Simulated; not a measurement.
# CH₆AlNSi: one molecule under many settings

How do the results and run time of CH₆AlNSi respond when the settings are drawn wide?

Method: the settings change from run to run; program: unnamed code, Gaussian basis.

### 1 The relaxed structure

The structure was relaxed beforehand with PBE0-D4 in a triple-zeta def2 set.

SMILES `[AlH2]/[N]=C\[SiH3]`, 10 atoms, charge 0, spin multiplicity 1.

Atoms are counted from 1 here; the program's logs count them from 0.

Bond lengths: Al1–N2 1.750 Å, Al1–H5 1.579 Å, Al1–H6 1.579 Å, N2–C3 1.249 Å, C3–Si4 1.903 Å, C3–H7 1.107 Å, Si4–H8 1.488 Å, Si4–H9 1.488 Å, Si4–H10 1.483 Å. Angles: N2–Al1–H5 116.9°, N2–Al1–H6 116.9°, H5–Al1–H6 126.1°, Al1–N2–C3 177.0°, N2–C3–Si4 123.0°, N2–C3–H7 119.8°, Si4–C3–H7 117.2°, C3–Si4–H8 109.4°, C3–Si4–H9 109.4°, C3–Si4–H10 108.7°, H8–Si4–H9 108.0°, H8–Si4–H10 110.6°, H9–Si4–H10 110.6°.

### 2 r2SCAN0/cc-pVTZ-DK

File in.yaml:

```yaml
crystal:
  periodic: [false, false, false]
  atoms:
    - {symbol: Al, position_ang: [-0.801121, 2.183465, -0.771802]}
    - {symbol: N, position_ang: [-0.589944, 0.458631, -0.561592]}
    - {symbol: C, position_ang: [-0.390935, -0.758916, -0.367941]}
    - {symbol: Si, position_ang: [0.911583, -1.414691, 0.854879]}
    - {symbol: H, position_ang: [0.069193, 2.879539, -1.890826]}
    - {symbol: H, position_ang: [-1.855451, 2.894711, 0.164531]}
    - {symbol: H, position_ang: [-0.988007, -1.509202, -0.921944]}
    - {symbol: H, position_ang: [0.242906, -2.252899, 1.887020]}
    - {symbol: H, position_ang: [1.886527, -2.271511, 0.126633]}
    - {symbol: H, position_ang: [1.598249, -0.260426, 1.483942]}
basis:
  gaussian: {orbitals: cc-pVTZ-DK}
hamiltonian: {xc: {name: r2SCAN0}}
```

Launch:

```
$ dft run in.yaml --threads 2 --pin off --events-out ev --progress --plain --max-ram 4352MiB
```

Log:

```text
Functional definition: r2SCAN0
  name "r2SCAN0"
  cite "Bursch, Neugebauer, Ehlert & Grimme, J. Chem. Phys. 156, 134105 (2022) doi:10.1063/5.0086040"
  cite "Furness, Kaplan, Ning, Perdew & Sun, J. Phys. Chem. Lett. 11, 8208 (2020) doi:10.1021/acs.jpclett.0c02405"
  cite "Furness, Kaplan, Ning, Perdew & Sun, J. Phys. Chem. Lett. 11, 9248 (2020) doi:10.1021/acs.jpclett.0c03077"
  parent r2scan
  parameter a = 0.25
  parameter k0 = 0.174
  parameter k1 = 0.065
  parameter a1 = 4.9479
  exchange = (1 - a)*r2scan_x(k0 = k0, k1 = k1, a1 = a1) + a*exact_x
  correlation = r2scan_c
1284 factors; their error is unknown
mean field evaluation 1: about -17120.4143 eV, gradient 5.1e1 eV
mean field evaluation 2: about -17104.7050 eV, gradient 8.9e1 eV
mean field evaluation 4: about -17125.7923 eV, gradient 6.9e0 eV
mean field evaluation 8: about -17125.9029 eV, gradient 2.4e-2 eV
mean field evaluation 16: about -17125.9845 eV, gradient 6.1e-5 eV
mean field -17125.98447730 eV, -629.3683211317 hartree, gradient 6.1e-5 eV, S^2 0.000000; 0 other end points of the search recorded, 0 dependent functions left out
reference -17125.98449075 eV, -629.3683216259 hartree; 23, 23 occupied and 189, 189 virtual orbitals, 1284 factors
Total energy: -17125.98449075 eV, -629.3683216259 hartree
Relativity: scalar
```

Wall time 7 s (2 threads of Arm Neoverse V1, shared host).

### 3 wB97X/def2-mTZVP

Options: multiplicity 3.

in.yaml, as its differences from that of step 2:

```diff
@@ -14,3 +14,4 @@
 basis:
-  gaussian: {orbitals: cc-pVTZ-DK}
-hamiltonian: {xc: {name: r2SCAN0}}
+  gaussian: {orbitals: def2-mTZVP}
+magnetization: {spin_polarized: true, initial_magnetization: 2}
+hamiltonian: {xc: {name: wB97X}}
```

Same command.

Log, cut to the lines that bear on the results:

```text
Functional definition: wB97X
  name "wB97X"
  cite "Chai & Head-Gordon, J. Chem. Phys. 128, 084106 (2008) doi:10.1063/1.2834918"
  cite "Becke, J. Chem. Phys. 107, 8554 (1997) doi:10.1063/1.475007"
[...]
  # The coefficients of nought are those of the uniform gas.
[...]
      + exact_x_lr(omega)
[...]
      + integral(e_c_pw_opposite_spin*poly(b97_u_opposite, 1, cos1, cos2, cos3, cos4))
924 factors; integrals over basis functions are off by at most 1.2e-3 eV
301 factors; integrals over basis functions are off by at most 8.6e-6 eV
[...]
mean field -17095.70288658 eV, -628.2554931982 hartree, gradient 7.1e-5 eV, S^2 2.007312; 0 other end points of the search recorded, 0 dependent functions left out
reference -17095.70284413 eV, -628.2554916382 hartree; 24, 22 occupied and 76, 78 virtual orbitals, 924 factors
Total energy: -17095.70284413 eV, -628.2554916382 hartree
```

Run time: 9.5 s. Hardware: 2 threads of Arm Neoverse V1, shared host.

⟨S²⟩ 2.007.

### 4 B97/def2-TZVPD

Options: charge -1, multiplicity 2, atoms shaken by 0.15 Å.

File in.yaml:

```yaml
crystal:
  periodic: [false, false, false]
  atoms:
    - {symbol: Al, position_ang: [-0.873729, 2.215928, -0.998892]}
    - {symbol: N, position_ang: [-0.698009, 0.045900, -0.722874]}
    - {symbol: C, position_ang: [-0.107169, -0.679478, -0.329862]}
    - {symbol: Si, position_ang: [0.933107, -1.212827, 0.953802]}
    - {symbol: H, position_ang: [-0.060300, 2.959739, -1.988425]}
    - {symbol: H, position_ang: [-2.060012, 2.864226, 0.167727]}
    - {symbol: H, position_ang: [-0.883931, -1.458296, -0.993056]}
    - {symbol: H, position_ang: [-0.126819, -2.240617, 1.779815]}
    - {symbol: H, position_ang: [2.022020, -2.362362, 0.258228]}
    - {symbol: H, position_ang: [1.451154, -0.265159, 1.360252]}
basis:
  gaussian: {orbitals: def2-TZVPD}
total_charge: -1
magnetization: {spin_polarized: true, initial_magnetization: 1}
hamiltonian: {xc: {name: B97}}
output: {forces: true}
```

Same command.

Log, cut to the lines that bear on the results:

```text
Functional definition: B97
  name "B97"
  cite "Becke, J. Chem. Phys. 107, 8554 (1997) doi:10.1063/1.475007"
[...]
      + integral(e_c_pw_opposite_spin*poly(b97_u_opposite, cos0, cos1, cos2))
1221 factors; their error is unknown
[...]
mean field -17087.76010118 eV, -627.9636012185 hartree, gradient 3.0e-5 eV, S^2 0.757722; 9 other end points of the search recorded, 0 dependent functions left out
[...]
reference -17087.76014772 eV, -627.9636029287 hartree; 24, 23 occupied and 190, 191 virtual orbitals, 1221 factors
Total energy: -17087.76014772 eV, -627.9636029287 hartree
Atom 0 at    -0.873729     2.215928    -0.998892 Å, force    -2.102510    -1.743071     2.625099 eV/Å
Atom 1 at    -0.698009     0.045900    -0.722874 Å, force   -18.664150    32.916865   -12.845283 eV/Å
Atom 2 at    -0.107169    -0.679478    -0.329862 Å, force    14.050434   -25.985750     8.376750 eV/Å
Atom 3 at     0.933107    -1.212827     0.953802 Å, force    -3.558823   -14.768826    -3.123285 eV/Å
Atom 4 at    -0.060300     2.959739    -1.988425 Å, force     1.119389     0.744402    -1.130252 eV/Å
Atom 5 at    -2.060012     2.864226     0.167727 Å, force     1.043836    -0.518486    -0.998096 eV/Å
Atom 6 at    -0.883931    -1.458296    -0.993056 Å, force     1.836878    -4.414679     1.084669 eV/Å
Atom 7 at    -0.126819    -2.240617     1.779815 Å, force     1.608198     1.663801    -0.611252 eV/Å
Atom 8 at     2.022020    -2.362362     0.258228 Å, force    -1.329137     1.737693     1.139632 eV/Å
Atom 9 at     1.451154    -0.265159     1.360252 Å, force     5.995884    10.368052     5.482020 eV/Å
Dipole moment:     0.801290    -0.878804     0.705362 e Å
```

Wall time 45 s (2 threads of Arm Neoverse V1, shared host); peak memory 0.94 GiB.

Largest force 39.961 eV/Å, ⟨S²⟩ 0.758.

### 5 r2SCANh/def2-SVP

File in.yaml:

```yaml
crystal:
  periodic: [false, false, false]
  atoms:
    - {symbol: Al, position_ang: [-0.801121, 2.183465, -0.771802]}
    - {symbol: N, position_ang: [-0.589944, 0.458631, -0.561592]}
    - {symbol: C, position_ang: [-0.390935, -0.758916, -0.367941]}
    - {symbol: Si, position_ang: [0.911583, -1.414691, 0.854879]}
    - {symbol: H, position_ang: [0.069193, 2.879539, -1.890826]}
    - {symbol: H, position_ang: [-1.855451, 2.894711, 0.164531]}
    - {symbol: H, position_ang: [-0.988007, -1.509202, -0.921944]}
    - {symbol: H, position_ang: [0.242906, -2.252899, 1.887020]}
    - {symbol: H, position_ang: [1.886527, -2.271511, 0.126633]}
    - {symbol: H, position_ang: [1.598249, -0.260426, 1.483942]}
basis:
  gaussian: {orbitals: def2-SVP}
hamiltonian: {xc: {name: r2SCANh}}
output: {forces: true}
```

Launched as before.

Log, cut to the lines that bear on the results:

```text
Functional definition: r2SCANh
  name "r2SCANh"
  cite "Bursch, Neugebauer, Ehlert & Grimme, J. Chem. Phys. 156, 134105 (2022) doi:10.1063/5.0086040"
  cite "Furness, Kaplan, Ning, Perdew & Sun, J. Phys. Chem. Lett. 11, 8208 (2020) doi:10.1021/acs.jpclett.0c02405"
  cite "Furness, Kaplan, Ning, Perdew & Sun, J. Phys. Chem. Lett. 11, 9248 (2020) doi:10.1021/acs.jpclett.0c03077"
  parent r2scan
[...]
920 factors; integrals over basis functions are off by at most 1.2e-3 eV
[...]
mean field -17088.74830572 eV, -627.9999170657 hartree, gradient 1.6e-5 eV, S^2 0.000000; 0 other end points of the search recorded, 0 dependent functions left out
[...]
reference -17088.74831792 eV, -627.9999175138 hartree; 23, 23 occupied and 71, 71 virtual orbitals, 920 factors
Total energy: -17088.74831792 eV, -627.9999175138 hartree
Atom 0 at    -0.801121     2.183465    -0.771802 Å, force    -0.040882     0.235312    -0.038987 eV/Å
Atom 1 at    -0.589944     0.458631    -0.561592 Å, force    -0.051261     0.310856    -0.051322 eV/Å
Atom 2 at    -0.390935    -0.758916    -0.367941 Å, force     0.140803    -0.242076     0.133653 eV/Å
Atom 3 at     0.911583    -1.414691     0.854879 Å, force     0.035925    -0.041625     0.034002 eV/Å
Atom 4 at     0.069193     2.879539    -1.890826 Å, force     0.007059     0.006924    -0.007035 eV/Å
Atom 5 at    -1.855451     2.894711     0.164531 Å, force    -0.006234     0.006896     0.007502 eV/Å
Atom 6 at    -0.988007    -1.509202    -0.921944 Å, force    -0.164083    -0.235462    -0.151751 eV/Å
Atom 7 at     0.242906    -2.252899     1.887020 Å, force    -0.031041    -0.049573     0.066519 eV/Å
Atom 8 at     1.886527    -2.271511     0.126633 Å, force     0.063849    -0.050785    -0.034954 eV/Å
Atom 9 at     1.598249    -0.260426     1.483942 Å, force     0.045865     0.059534     0.042373 eV/Å
Dipole moment:     0.040992    -0.296113     0.040257 e Å
```

Run time: 3.5 s. Hardware: 2 threads of Arm Neoverse V1, shared host.

Largest force 0.325 eV/Å, dipole 1.45 D.

### 6 B2GP-PLYP/def2-mTZVP

Set apart from the defaults: charge -1, multiplicity 2, density fitting with cc-pVTZ-jkfit.

in.yaml, as its differences from that of step 5:

```diff
@@ -14,4 +14,5 @@
 basis:
-  gaussian: {orbitals: def2-SVP}
-hamiltonian: {xc: {name: r2SCANh}}
-output: {forces: true}
+  gaussian: {orbitals: def2-mTZVP, fitting: {mean_field: cc-pVTZ-jkfit}}
+total_charge: -1
+magnetization: {spin_polarized: true, initial_magnetization: 1}
+hamiltonian: {xc: {name: B2GP-PLYP}}
```

Launched as before.

Log, cut to the lines that bear on the results:

```text
Functional definition: B2GP-PLYP
  name "B2GP-PLYP"
  cite "Karton, Tarnopolsky, Lamère, Schatz & Martin, J. Phys. Chem. A 112, 12868 (2008) doi:10.1021/jp801805p"
  cite "Becke, Phys. Rev. A 38, 3098 (1988) doi:10.1103/PhysRevA.38.3098"
  cite "Lee, Yang & Parr, Phys. Rev. B 37, 785 (1988) doi:10.1103/PhysRevB.37.785"
[...]
580 factors; integrals over basis functions are off by at most 2.1e-1 eV
[...]
mean field -17080.48044764 eV, -627.6960788855 hartree, gradient 8.3e-6 eV, S^2 0.765734; 5 other end points of the search recorded, 0 dependent functions left out
12 core orbitals not correlated: weight in the atoms' cores, before any rotation towards them, 1.000 or more for the frozen orbitals, at most 0.000 for the correlated occupied ones
reference -17080.48060136 eV, -627.6960845346 hartree; 12, 11 occupied and 76, 77 virtual orbitals, 580 factors
second order -14.35177320 eV of doubles, -0.00000000 eV of singles
Total energy: -17085.64723972 eV, -627.8859549919 hartree
```

It took 11 s on 2 threads of Arm Neoverse V1, shared host.

⟨S²⟩ 0.766.

[end of part 1 of 2]
